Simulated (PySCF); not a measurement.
# From one method to the next for Te⁺ (quartet)

What do other methods print for Te⁺ (quartet)?

Method: each script names its method and basis; program: PySCF 2.14.0.

4 further runs of the same task are left out: 1 for a known fault of the program, 3 that didn't finish.

## Step 1: The atom

Te⁺ (quartet): 1 atom, charge 1, spin multiplicity 4.

## Step 2: The run that the others are compared with

Input file input.py:

```python
from pyscf import gto, dft, tdscf

mol = gto.M(
    atom='Te 0 0 0',
    basis='jorge-dzp',
    charge=1,
    spin=3,
    symmetry=True,
    verbose=4,
)
mf = dft.UKS(mol, xc='revpbe')
mf.kernel()
td = tdscf.TDA(mf)
td.nstates = 5
td.kernel()
td.analyze()
mf.dip_moment()
print('orbital energies (hartree):', [e[max(0, n-3):n+3].round(4) for e, n in zip(mf.mo_energy, mol.nelec)])
```

Launch:

```bash
$ OMP_NUM_THREADS=1 python input.py
```

What it wrote:

```text
[lines on the frontier levels of each cycle are left out]
PySCF version 2.14.0

[INPUT] verbose = 4
[INPUT] num. atoms = 1
[INPUT] num. electrons = 51
[INPUT] charge = 1
[INPUT] spin (= nelec alpha-beta = 2S) = 3
[INPUT] symmetry True subgroup None
[INPUT] Mole.unit = angstrom
[INPUT] Symbol           X                Y                Z      unit          X                Y                Z       unit  Magmom
[INPUT]  1 Te     0.000000000000   0.000000000000   0.000000000000 AA    0.000000000000   0.000000000000   0.000000000000 Bohr   0.0

nuclear repulsion = 0
point group symmetry = SO3
symmetry origin: [0. 0. 0.]
symmetry axis x: [1. 0. 0.]
symmetry axis y: [0. 1. 0.]
symmetry axis z: [0. 0. 1.]
num. orbitals of irrep s+0 = 8
num. orbitals of irrep p-1 = 6
num. orbitals of irrep p+0 = 6
num. orbitals of irrep p+1 = 6
num. orbitals of irrep d-2 = 3
num. orbitals of irrep d-1 = 3
num. orbitals of irrep d+0 = 3
num. orbitals of irrep d+1 = 3
num. orbitals of irrep d+2 = 3
num. orbitals of irrep f-3 = 1
num. orbitals of irrep f-2 = 1
num. orbitals of irrep f-1 = 1
num. orbitals of irrep f+0 = 1
num. orbitals of irrep f+1 = 1
num. orbitals of irrep f+2 = 1
num. orbitals of irrep f+3 = 1
number of shells = 18
number of NR pGTOs = 111
number of NR cGTOs = 48
basis = jorge-dzp
ecp = {}

******** <class 'pyscf.dft.uks_symm.SymAdaptedUKS'> ********
method = SymAdaptedUKS
initial guess = minao
damping factor = 0
level_shift factor = 0
DIIS = <class 'pyscf.scf.diis.CDIIS'>
diis_start_cycle = 1
diis_space = 8
diis_damp = 0
SCF conv_tol = 1e-09
SCF conv_tol_grad = None
SCF max_cycles = 50
direct_scf = True
direct_scf_tol = 1e-13
number electrons alpha = 27  beta = 24
XC library pyscf.dft.libxc version 7.0.0
    S. Lehtola, C. Steigemann, M. J.T. Oliveira, and M. A.L. Marques.,  SoftwareX 7, 1–5 (2018)
XC functionals = revpbe
    Y. Zhang and W. Yang.,  Phys. Rev. Lett. 80, 890 (1998)
    J. P. Perdew, K. Burke, and M. Ernzerhof.,  Phys. Rev. Lett. 77, 3865 (1996)
    J. P. Perdew, K. Burke, and M. Ernzerhof.,  Phys. Rev. Lett. 78, 1396 (1997)
radial grids:
    Treutler-Ahlrichs [JCP 102, 346 (1995); DOI:10.1063/1.469408] (M4) radial grids

becke partition: Becke, JCP 88, 2547 (1988); DOI:10.1063/1.454033
pruning grids: <function nwchem_prune>
grids dens level: 3
symmetrized grids: True
atomic radii adjust function: <function treutler_atomic_radii_adjust>
small_rho_cutoff = 0
Freeze 0 electrons in irreps []
    51 free electrons in irreps s+0 p-1 p+0 p+1 d-2 d-1 d+0 d+1 d+2 f-3 f-2 f-1 f+0 f+1 f+2 f+3
Set gradient conv threshold to 3.16228e-05
tot grids = 21960
init E= -6569.34254139596

cycle= 1 E= -6607.90566861917  delta_E= -38.6  |g|= 3.35  |ddm|= 2.89
cycle= 2 E= -6607.94316831935  delta_E= -0.0375  |g|= 0.208  |ddm|= 0.437
cycle= 3 E= -6607.9438692235  delta_E= -0.000701  |g|= 0.0124  |ddm|= 0.122
cycle= 4 E= -6607.94389892236  delta_E= -2.97e-05  |g|= 0.00392  |ddm|= 0.0362
cycle= 5 E= -6607.94390223231  delta_E= -3.31e-06  |g|= 3.59e-05  |ddm|= 0.00821
cycle= 6 E= -6607.94390223287  delta_E= -5.61e-10  |g|= 1.47e-06  |ddm|= 0.00014
Extra cycle  E= -6607.94390223288  delta_E= -7.28e-12  |g|= 7.41e-07  |ddm|= 8.64e-06
converged SCF energy = -6607.94390223288  <S^2> = 3.7505797  2S+1 = 4.0002898

******** <class 'pyscf.tdscf.uks.TDA'> for <class 'pyscf.dft.uks_symm.SymAdaptedUKS'> ********
nstates = 5
deg_eia_thresh = 1.000e-03
wfnsym = None
conv_tol = 1e-05
eigh lindep = 1e-12
eigh level_shift = 0
eigh max_cycle = 100

Excitation energies (eV)
[10.60903013 10.60903013 10.60903013 12.83836914 12.83836914]

** Excitation energies and oscillator strengths **
Excited State   1:  p+1     10.60903 eV    116.87 nm  f=0.2594
      24b ->   27b     -0.99184
Excited State   2:  p-1     10.60903 eV    116.87 nm  f=0.2594
      24b ->   25b     -0.99184
Excited State   3:  p+0     10.60903 eV    116.87 nm  f=0.2594
      24b ->   26b     -0.99184
Excited State   4:  ???     12.83837 eV     96.57 nm  f=0.0000
      25a ->   28a     -0.13709
      26a ->   29a     -0.62850
      27a ->   30a      0.76559
Excited State   5:  d+1     12.83837 eV     96.57 nm  f=0.0000
      26a ->   30a     -0.70708
      27a ->   29a     -0.70708

** Transition electric dipole moments (AU) **
state          X           Y           Z        Dip. S.      Osc.
  1         0.9990      0.0000      0.0000      0.9979      0.2594
  2        -0.0000      0.9990     -0.0000      0.9979      0.2594
  3        -0.0000      0.0000      0.9990      0.9979      0.2594
  4         0.0000     -0.0000     -0.0000      0.0000      0.0000
  5        -0.0000      0.0000     -0.0000      0.0000      0.0000

** Transition velocity dipole moments (imaginary part, AU) **
state          X           Y           Z        Dip. S.      Osc.
  1         0.1976     -0.0000      0.0000      0.0390      0.0668
  2        -0.0000      0.1976     -0.0000      0.0390      0.0668
  3        -0.0000      0.0000      0.1976      0.0390      0.0668
  4         0.0000     -0.0000     -0.0000      0.0000      0.0000
  5        -0.0000      0.0000     -0.0000      0.0000      0.0000

** Transition magnetic dipole moments (imaginary part, AU) **
state          X           Y           Z
  1        -0.0000     -0.0000      0.0000
  2        -0.0000      0.0000      0.0000
  3        -0.0000     -0.0000     -0.0000
  4         0.0000      0.0000     -0.0000
  5         0.0000     -0.0000      0.0000

WARN: System has nonzero charge 1; the dipole moment is origin-dependent.
Location of origin: [0. 0. 0.]

Dipole moment(X, Y, Z, Debye):  0.00000,  0.00000,  0.00000
orbital energies (hartree): [array([-0.5415, -0.5415, -0.5415, -0.0647, -0.0647, -0.0647]), array([-1.7865, -1.7865, -0.8121, -0.4455, -0.4455, -0.4455])]
```

It took 7 s on 1 thread of Arm Neoverse V1, shared host; peak memory 0.19 GiB.

It gives: E(SCF) = -6607.943902 Eh, 6 cycles, ⟨S²⟩ = 3.751, excitations 10.61, 10.61, 10.61, 12.84, 12.84 eV.

No relativity is included for the heavy element. The quartet is typed in the script; nothing here shows that it is the ground state.

Spectrum from the printed roots.

| excitation energy (eV) | relative intensity |
| --- | --- |
| 10.61 | 100 |

## Step 3: SCF alone

Variant 1 changes step after the SCF: tda → none.

Changes to input.py since step 2:

```diff
@@ -1,2 +1,2 @@
-from pyscf import gto, dft, tdscf
+from pyscf import gto, dft
 
@@ -12,6 +12,2 @@
 mf.kernel()
-td = tdscf.TDA(mf)
-td.nstates = 5
-td.kernel()
-td.analyze()
 mf.dip_moment()
```

Launch:

```bash
$ OMP_NUM_THREADS=1 python input.py
```

What it wrote (excerpt; [...] marks lines left out):

```text
[lines on the frontier levels of each cycle are left out]
[... 74 set-up lines left out, the same as in an earlier log ...]
init E= -6569.34254139596

cycle= 1 E= -6607.90566861917  delta_E= -38.6  |g|= 3.35  |ddm|= 2.89
cycle= 2 E= -6607.94316831935  delta_E= -0.0375  |g|= 0.208  |ddm|= 0.437
cycle= 3 E= -6607.9438692235  delta_E= -0.000701  |g|= 0.0124  |ddm|= 0.122
cycle= 4 E= -6607.94389892236  delta_E= -2.97e-05  |g|= 0.00392  |ddm|= 0.0362
cycle= 5 E= -6607.94390223231  delta_E= -3.31e-06  |g|= 3.59e-05  |ddm|= 0.00821
cycle= 6 E= -6607.94390223287  delta_E= -5.61e-10  |g|= 1.47e-06  |ddm|= 0.00014
Extra cycle  E= -6607.94390223288  delta_E= -7.28e-12  |g|= 7.41e-07  |ddm|= 8.64e-06
converged SCF energy = -6607.94390223288  <S^2> = 3.7505797  2S+1 = 4.0002898

WARN: System has nonzero charge 1; the dipole moment is origin-dependent.
Location of origin: [0. 0. 0.]

Dipole moment(X, Y, Z, Debye):  0.00000,  0.00000,  0.00000
orbital energies (hartree): [array([-0.5415, -0.5415, -0.5415, -0.0647, -0.0647, -0.0647]), array([-1.7865, -1.7865, -0.8121, -0.4455, -0.4455, -0.4455])]
```

Run time: 1.9 s. Hardware: 1 thread of Arm Neoverse V1, shared host.

This run: E(SCF) = -6607.943902 Eh (no change), 6 cycles, ⟨S²⟩ = 3.751.

## Step 4: 0.5*hf+0.5*b88,lyp

Variant 2 changes functional: revpbe → 0.5*hf+0.5*b88,lyp.

Changes to input.py since step 2:

```diff
@@ -10,3 +10,3 @@
 )
-mf = dft.UKS(mol, xc='revpbe')
+mf = dft.UKS(mol, xc='0.5*hf+0.5*b88,lyp')
 mf.kernel()
```

Launch:

```bash
$ OMP_NUM_THREADS=1 python input.py
```

What it wrote:

```text
[lines on the frontier levels of each cycle are left out]
[... 57 set-up lines left out, the same as in an earlier log ...]
XC functionals = 0.5*hf+0.5*b88,lyp
    A. D. Becke.,  Phys. Rev. A 38, 3098 (1988)
    C. Lee, W. Yang, and R. G. Parr.,  Phys. Rev. B 37, 785 (1988)
    B. Miehlich, A. Savin, H. Stoll, and H. Preuss.,  Chem. Phys. Lett. 157, 200 (1989)
[... 13 set-up lines left out, the same as in an earlier log ...]
init E= -6569.47630378185

cycle= 1 E= -6608.2590964021  delta_E= -38.8  |g|= 1.96  |ddm|= 2.68
cycle= 2 E= -6608.28277601456  delta_E= -0.0237  |g|= 0.126  |ddm|= 0.255
cycle= 3 E= -6608.28297066085  delta_E= -0.000195  |g|= 0.00308  |ddm|= 0.0329
cycle= 4 E= -6608.28297280623  delta_E= -2.15e-06  |g|= 0.000271  |ddm|= 0.00654
cycle= 5 E= -6608.28297288048  delta_E= -7.42e-08  |g|= 1.81e-05  |ddm|= 0.00152
cycle= 6 E= -6608.2829728807  delta_E= -2.26e-10  |g|= 4.15e-06  |ddm|= 0.00012
Extra cycle  E= -6608.28297288071  delta_E= -9.09e-12  |g|= 1.09e-06  |ddm|= 1.52e-05
converged SCF energy = -6608.28297288071  <S^2> = 3.7506236  2S+1 = 4.0003118

******** <class 'pyscf.tdscf.uks.TDA'> for <class 'pyscf.dft.uks_symm.SymAdaptedUKS'> ********
nstates = 5
deg_eia_thresh = 1.000e-03
wfnsym = None
conv_tol = 1e-05
eigh lindep = 1e-12
eigh level_shift = 0
eigh max_cycle = 100

Excitation energies (eV)
[10.43865441 10.43865441 10.43865441 13.46020807 13.46020807]

** Excitation energies and oscillator strengths **
Excited State   1:  p-1     10.43865 eV    118.77 nm  f=0.2764
      24b ->   25b     -0.99417
Excited State   2:  p+1     10.43865 eV    118.77 nm  f=0.2764
      24b ->   27b     -0.99417
Excited State   3:  p+0     10.43865 eV    118.77 nm  f=0.2764
      24b ->   26b     -0.99417
Excited State   4:  d+1     13.46021 eV     92.11 nm  f=0.0000
      26a ->   30a     -0.70705
      27a ->   29a     -0.70705
Excited State   5:  ???     13.46021 eV     92.11 nm  f=0.0000
      25a ->   28a     -0.66739
      27a ->   30a      0.74096

** Transition electric dipole moments (AU) **
state          X           Y           Z        Dip. S.      Osc.
  1         0.0000      1.0396      0.0000      1.0807      0.2764
  2         1.0396      0.0000      0.0000      1.0807      0.2764
  3        -0.0000     -0.0000      1.0396      1.0807      0.2764
  4         0.0000     -0.0000      0.0000      0.0000      0.0000
  5        -0.0000      0.0000     -0.0000      0.0000      0.0000

** Transition velocity dipole moments (imaginary part, AU) **
state          X           Y           Z        Dip. S.      Osc.
  1        -0.0000      0.2083     -0.0000      0.0434      0.0754
  2         0.2083     -0.0000     -0.0000      0.0434      0.0754
  3        -0.0000     -0.0000      0.2083      0.0434      0.0754
  4         0.0000      0.0000      0.0000      0.0000      0.0000
  5        -0.0000      0.0000      0.0000      0.0000      0.0000

** Transition magnetic dipole moments (imaginary part, AU) **
state          X           Y           Z
  1        -0.0000      0.0000     -0.0000
  2        -0.0000      0.0000      0.0000
  3         0.0000      0.0000     -0.0000
  4         0.0000     -0.0000     -0.0000
  5        -0.0000     -0.0000     -0.0000

WARN: System has nonzero charge 1; the dipole moment is origin-dependent.
Location of origin: [0. 0. 0.]

Dipole moment(X, Y, Z, Debye):  0.00000,  0.00000,  0.00000
orbital energies (hartree): [array([-0.6174, -0.6174, -0.6174, -0.0059, -0.0059, -0.0059]), array([-1.9939, -1.9939, -0.9013, -0.3888, -0.3888, -0.3888])]
```

It took 9.5 s on 1 thread of Arm Neoverse V1, shared host; peak memory 0.19 GiB.

Result: E(SCF) = -6608.282973 Eh, 6 cycles, ⟨S²⟩ = 3.751, excitations 10.44, 10.44, 10.44, 13.46, 13.46 eV.

Spectrum from the printed roots.

excitation energy (eV) (relative intensity): 10.44 (100)

(Continued in part 2 of 2.)
